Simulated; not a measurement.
# TiNi: the cost of one run

Computed with an electronic-structure code (DFT PBEsol, scalar-relativistic, plane waves, PAW, unless a step's input says otherwise).

2 further runs of the same task are left out: 2 set aside as unsound or not needed.

**1. The system as given**

Symmetry: Pm-3m, No. 221, cubic system. Conventional cell: a = 2.938 Å, b = 2.938 Å, c = 2.938 Å, α = 90.00°, β = 90.00°, γ = 90.00°. Around Ti (site symmetry m-3m) lie 8 Co at 2.54 Å. Co (site symmetry m-3m) is surrounded by 8 Ti at 2.54 Å.

Structure file:

```
CELL_PARAMETERS angstrom
2.93850 0.00000 0.00000
0.00000 2.93850 0.00000
0.00000 0.00000 2.93850
ATOMIC_POSITIONS crystal
Ti 0.00000 0.00000 0.00000
Co 0.50000 0.50000 0.50000
```

It goes back to an entry of the Materials Project, which need not be the stable form.

It is the result of an earlier relaxation at this level (volume 12.69 Å³/atom; gap on the mesh: none (metal), site moments up to 0.7 μB).

**2. The substitution Co → Ni**

TiNi starts from the relaxed positions of TiCo, with all lengths scaled by 0.995, a guess from tabulated radii. Atoms that may carry a moment start with parallel spins.

**3. A first look at the start (TiNi)**

Contents of input.yaml:

```yaml
crystal:
  lattice:
    - [2.9244986657, 0.0, 0.0]
    - [0.0, 2.9244986657, 0.0]
    - [0.0, 0.0, 2.9244986657]
  atoms:
    - { symbol: Ti, position: [0.0, 0.0, 0.0] }
    - { symbol: Ni, position: [0.5, 0.5, 0.5], spin: 2.0 }
basis:
  ecutwfc: 420
kpoints:
  mp_grid: { grid: [6, 6, 6] }
hamiltonian:
  xc: pbesol
scf:
  occupations: { method: gaussian, width: 0.1 }
  lower_state_search: "off"
output:
  forces: true
  stress: true
  eigenvalues: true
  populations: true
magnetization:
  spin_polarized: true
```

Run with:

```console
> dft run input.yaml --threads 1 --pin off --max-ram 2560MiB --backend cpu --events-out ev --progress --plain --runs-dir out
```

**Question.** How long does this run take on 1 thread of Arm Neoverse V2, shared host, and how much memory does it need?

About 2.5 s, with a peak of 0.28 GiB.
